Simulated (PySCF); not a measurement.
**One shape, several levels: singlet CaBr+**

Aim: a comparison of 4 runs (CAM-B3LYP/cc-pVTZ, PBE0/cc-pVTZ, SVWN5/cc-pVTZ, wB97M-V/cc-pVTZ) of singlet CaBr+. Input form: a Python script.

The results are computed with PySCF 2.14.0.

10 further runs of the same task are left out: 7 that didn't finish, 3 set aside as unsound or not needed.

**1. The structure to begin with**

The species is CaBr+ (2 atoms), meant as a singlet with charge +1. As SMILES of the parent species, `[Ca][Br]`. The shape comes from GFN2-xTB, which is rough for such elements, and wasn't checked as a minimum. That shape belongs to the parent species and isn't relaxed for this state.

Bond lengths: Ca1–Br2 2.633 Å.

**2. A single-point energy at CAM-B3LYP/cc-pVTZ (run 1)**

input.py

```python
from pyscf import gto, dft

system = gto.Mole()
system.atom = '''
Ca     0.000000     0.000000     0.000000
Br     0.000000     0.000000     4.975101
'''
system.basis = 'cc-pvtz'
system.unit = 'bohr'
system.charge = 1
system.verbose = 3
system.spin = 0
system.max_memory = 1860
system.build()

mf = dft.RKS(system)
mf.xc = 'cam-b3lyp'
mf.conv_tol = 1e-10
mf.grids.level = 5
mf.kernel()
if not mf.converged:
    mf = mf.newton().run(mf.mo_coeff, mf.mo_occ)

e_tot = mf.e_tot
print('E = %.10f Eh' % e_tot)
```

The run is started by

```
$ OMP_NUM_THREADS=1 python input.py
```

The log of the run:

```text
converged SCF energy = -3251.79268413325
E = -3251.7926841333 Eh
```

It took 25 s on 1 thread of Arm Neoverse V2, shared host; peak memory 0.4 GiB.

**3. A single-point energy at PBE0/cc-pVTZ (run 2)**

run.py

```python
from pyscf import gto, dft

mol = gto.Mole()
mol.atom = '''
Ca   0.000000   0.000000   0.000000
Br   0.000000   0.000000   2.632710
'''
mol.spin = 0
mol.max_memory = 1860
mol.charge = 1
mol.basis = 'cc-pvtz'
mol.verbose = 3
mol.build()

mf = dft.RKS(mol, xc='pbe0')
mf.conv_tol = 1e-10
mf.grids.level = 5
mf.kernel()
if not mf.converged:
    mf = mf.newton().run(mf.mo_coeff, mf.mo_occ)

energy = mf.e_tot
print('E(%s) = %.9f' % ('PBE0', energy))
```

The run is started by

```
$ OMP_NUM_THREADS=1 python run.py
```

The log of the run:

```text
converged SCF energy = -3251.16749171622
E(PBE0) = -3251.167491716
```

It took 8.4 s on 1 thread of Arm Neoverse V2, shared host; peak memory 0.4 GiB.

**4. The energy at SVWN5/cc-pVTZ (run 3)**

run.py

```python
from pyscf import gto, dft

system = gto.M(
    atom='''
Ca   0.000000   0.000000   0.000000
Br   0.000000   0.000000   2.632710
''',
    verbose=4,
    charge=1,
    basis='cc-pvtz',
    max_memory=1860,
    spin=0,
)

mf = dft.RKS(system, xc='svwn')
mf.grids.level = 5
mf.conv_tol = 1e-10
mf.kernel()
if not mf.converged:
    mf = mf.newton().run(mf.mo_coeff, mf.mo_occ)

etot = mf.e_tot
print(f'total energy: {etot:.8f} hartree')
```

The run is started by

```
$ OMP_NUM_THREADS=1 python run.py
```

The log of the run:

```text
PySCF version 2.14.0

[INPUT] num. atoms = 2
[INPUT] num. electrons = 54
[INPUT] charge = 1
[INPUT] spin (= nelec alpha-beta = 2S) = 0
[INPUT] symmetry False subgroup None
[INPUT] Mole.unit = angstrom
[INPUT] Symbol           X                Y                Z      unit          X                Y                Z       unit  Magmom
[INPUT]  1 Ca     0.000000000000   0.000000000000   0.000000000000 AA    0.000000000000   0.000000000000   0.000000000000 Bohr   0.0
[INPUT]  2 Br     0.000000000000   0.000000000000   2.632710000000 AA    0.000000000000   0.000000000000   4.975100865404 Bohr   0.0

nuclear repulsion = 140.700664958921
number of shells = 20
number of NR pGTOs = 210
number of NR cGTOs = 86
basis = cc-pvtz
ecp = {}

******** <class 'pyscf.dft.rks.RKS'> ********
method = RKS
initial guess = minao
damping factor = 0
level_shift factor = 0
DIIS = <class 'pyscf.scf.diis.CDIIS'>
diis_start_cycle = 1
diis_space = 8
diis_damp = 0
SCF conv_tol = 1e-10
SCF conv_tol_grad = None
SCF max_cycles = 50
direct_scf = True
direct_scf_tol = 1e-13
XC library pyscf.dft.libxc version 7.0.0
    S. Lehtola, C. Steigemann, M. J.T. Oliveira, and M. A.L. Marques.,  SoftwareX 7, 1–5 (2018)
XC functionals = svwn
    P. A. M. Dirac.,  Math. Proc. Cambridge Philos. Soc. 26, 376 (1930)
    F. Bloch.,  Z. Phys. 57, 545 (1929)
    S. H. Vosko, L. Wilk, and M. Nusair.,  Can. J. Phys. 58, 1200 (1980)
radial grids:
    Treutler-Ahlrichs [JCP 102, 346 (1995); DOI:10.1063/1.469408] (M4) radial grids

becke partition: Becke, JCP 88, 2547 (1988); DOI:10.1063/1.454033
pruning grids: <function nwchem_prune>
grids dens level: 5
symmetrized grids: False
atomic radii adjust function: <function treutler_atomic_radii_adjust>
small_rho_cutoff = 0
Set gradient conv threshold to 1e-05
Initial guess from minao.
tot grids = 89472
init E= -3245.41743225482
  HOMO = -0.322613299638892  LUMO = -0.134872955299209  gap/eV = 5.10867
cycle= 1 E= -3246.21288395206  delta_E= -0.795  |g|= 0.339  |ddm|= 1.63
  HOMO = -0.370643888925873  LUMO = -0.358463886238551  gap/eV = 0.33143
cycle= 2 E= -3243.15851876327  delta_E= 3.05  |g|= 3.28  |ddm|= 2.29
  HOMO = -0.374309238836839  LUMO = -0.309209926445335  gap/eV = 1.77144
cycle= 3 E= -3246.15744798305  delta_E=   -3  |g|= 0.508  |ddm|= 1.63
  HOMO = -0.409114768418566  LUMO = -0.300989312994195  gap/eV = 2.94224
cycle= 4 E= -3246.2559373782  delta_E= -0.0985  |g|= 0.0745  |ddm|= 0.468
  HOMO = -0.40524665369316  LUMO = -0.298899574022448  gap/eV = 2.89385
cycle= 5 E= -3246.25614166017  delta_E= -0.000204  |g|= 0.0376  |ddm|= 0.0644
  HOMO = -0.40789913948393  LUMO = -0.297459153470574  gap/eV = 3.00523
cycle= 6 E= -3246.25667433887  delta_E= -0.000533  |g|= 0.0042  |ddm|= 0.0382
  HOMO = -0.408260716517196  LUMO = -0.297632240127137  gap/eV = 3.01035
cycle= 7 E= -3246.25667818687  delta_E= -3.85e-06  |g|= 0.00102  |ddm|= 0.00428
  HOMO = -0.408169156761632  LUMO = -0.297655254246894  gap/eV = 3.00724
cycle= 8 E= -3246.25667853808  delta_E= -3.51e-07  |g|= 0.000146  |ddm|= 0.00103
  HOMO = -0.408163834301213  LUMO = -0.297667101765782  gap/eV = 3.00677
cycle= 9 E= -3246.25667854673  delta_E= -8.65e-09  |g|= 4e-05  |ddm|= 0.000205
  HOMO = -0.408160082986743  LUMO = -0.297662927602838  gap/eV = 3.00678
cycle= 10 E= -3246.25667854722  delta_E= -4.93e-10  |g|= 3.69e-06  |ddm|= 4.59e-05
  HOMO = -0.408160870755136  LUMO = -0.297662954263596  gap/eV = 3.00680
cycle= 11 E= -3246.25667854723  delta_E= -3.64e-12  |g|= 5e-07  |ddm|= 4.93e-06
  HOMO = -0.408160708267445  LUMO = -0.297663068706855  gap/eV = 3.00679
Extra cycle  E= -3246.25667854723  delta_E= -9.09e-13  |g|= 1.55e-06  |ddm|= 2.33e-06
converged SCF energy = -3246.25667854723
total energy: -3246.25667855 hartree
```

Run time: 5.7 s. Hardware: 1 thread of Arm Neoverse V2, shared host; peak memory 0.27 GiB.

**5. A single-point energy at wB97M-V/cc-pVTZ (run 4)**

job.py

```python
from pyscf import gto, dft

mol = gto.M(
    atom='Ca 0.000000 0.000000 0.000000; Br 0.000000 0.000000 2.632710',
    basis='cc-pvtz',
    charge=1,
    spin=0,
    verbose=3,
    max_memory=1860,
)

mf = dft.RKS(mol)
mf.xc = 'wb97m-v'
mf.conv_tol = 1e-10
mf.grids.level = 5
mf.nlcgrids.level = 1
mf.kernel()
if not mf.converged:
    mf = mf.newton().run(mf.mo_coeff, mf.mo_occ)

e_final = mf.e_tot
print('E(%s) = %.9f' % ('WB97M-V', e_final))
```

The run is started by

```
$ OMP_NUM_THREADS=1 python job.py
```

The log of the run:

```text
converged SCF energy = -3251.46974432277
E(WB97M-V) = -3251.469744323
```

Run time: 41 s. Hardware: 1 thread of Arm Neoverse V2, shared host; peak memory 0.43 GiB.

**6. All runs side by side**

| run | level | nlc grid | energy (Eh) | HOMO energy (eV) | LUMO energy (eV) | HOMO–LUMO gap (eV) | wall time |
| --- | --- | --- | --- | --- | --- | --- | --- |
| 1 | CAM-B3LYP/cc-pVTZ | – | -3251.792684 | -13.20 | -6.93 | 6.28 | 25 s |
| 2 | PBE0/cc-pVTZ | – | -3251.167492 | -11.95 | -7.43 | 4.52 | 8.4 s |
| 3 | SVWN5/cc-pVTZ | – | -3246.256679 | -11.11 | -8.10 | 3.01 | 5.7 s |
| 4 | wB97M-V/cc-pVTZ | 1 | -3251.469744 | -14.05 | -6.43 | 7.62 | 41 s |

**7. Summary of results**

| quantity | value |
| --- | --- |
| run 4: total energy | -3251.46974 Eh |
| run 4: HOMO energy | -14.05 eV |
| run 4: LUMO energy | -6.43 eV |
| run 4: HOMO–LUMO gap | 7.62 eV |

In words: The HOMO–LUMO gap runs from 3.01 eV (SVWN5/cc-pVTZ) to 7.62 eV (wB97M-V/cc-pVTZ). Totals of different functionals can't be ranked against each other. All runs together took 80 s, the longest 41 s.
